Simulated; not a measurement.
# Fe²⁺ in [Ar] 3d6: an all-electron calculation

What are the levels of the iron ion Fe2+, how large are its shells, and how does its energy divide?

The numbers are computed with a radial shooting solver on a logarithmic mesh, Libxc functionals (non-relativistic Kohn-Sham, PBE, spin-polarised, spherical densities, point nucleus; open shells are filled with parallel spins first), except any that are marked as measured or tabulated.

## Step 1: What is computed

```
element       : iron (Z = 26)
charge        : +2
electrons     : 24
configuration : [Ar] 3d6
```

The outer shells:

Fe²⁺
```
[Ar] core
3d [↑↓][↑ ][↑ ][↑ ][↑ ]
```

## Step 2: The calculation

The run's settings:

```text
Z 26
configuration [Ar] 3d6
relativity non-relativistic
functional pbe,pbe
spin polarised
nucleus point
```

**Question.** What will this run give?

**Answer**, as computed:

| quantity | value |
| --- | --- |
| total energy | -1262.53658 hartree |
| exchange-correlation share of it | 4.35 % |
| −T/E | 0.9992 |
| highest occupied level | 3d down, -23.406 eV |
| most extended occupied level | 3d down, <r> = 1.11 bohr |
| radius at density 0.001 e/bohr³ | 3.03 bohr |
| maxima of the radial density | 3 |
| ionisation energy, NIST | 30.65 (exp.) eV |

What this shows: 3 principal shells are occupied and 3 maxima appear in the radial density. −T/E = 0.9992, near the virial value of 1. Minus the highest eigenvalue, 23.406 eV, is 76 % of the tabulated ionisation energy (30.65 eV); the potential of a semilocal functional falls off too fast, so its top eigenvalue is too shallow. Open shells are spherical and high-spin; term and fine-structure splittings are not resolved.

**Sources of the measured values.**

NIST reports: ionisation energy of Fe²⁺ 30.651 ± 0.012 eV.

Cost: the run behind this took 0.13 s of wall time on one thread (processor not recorded).
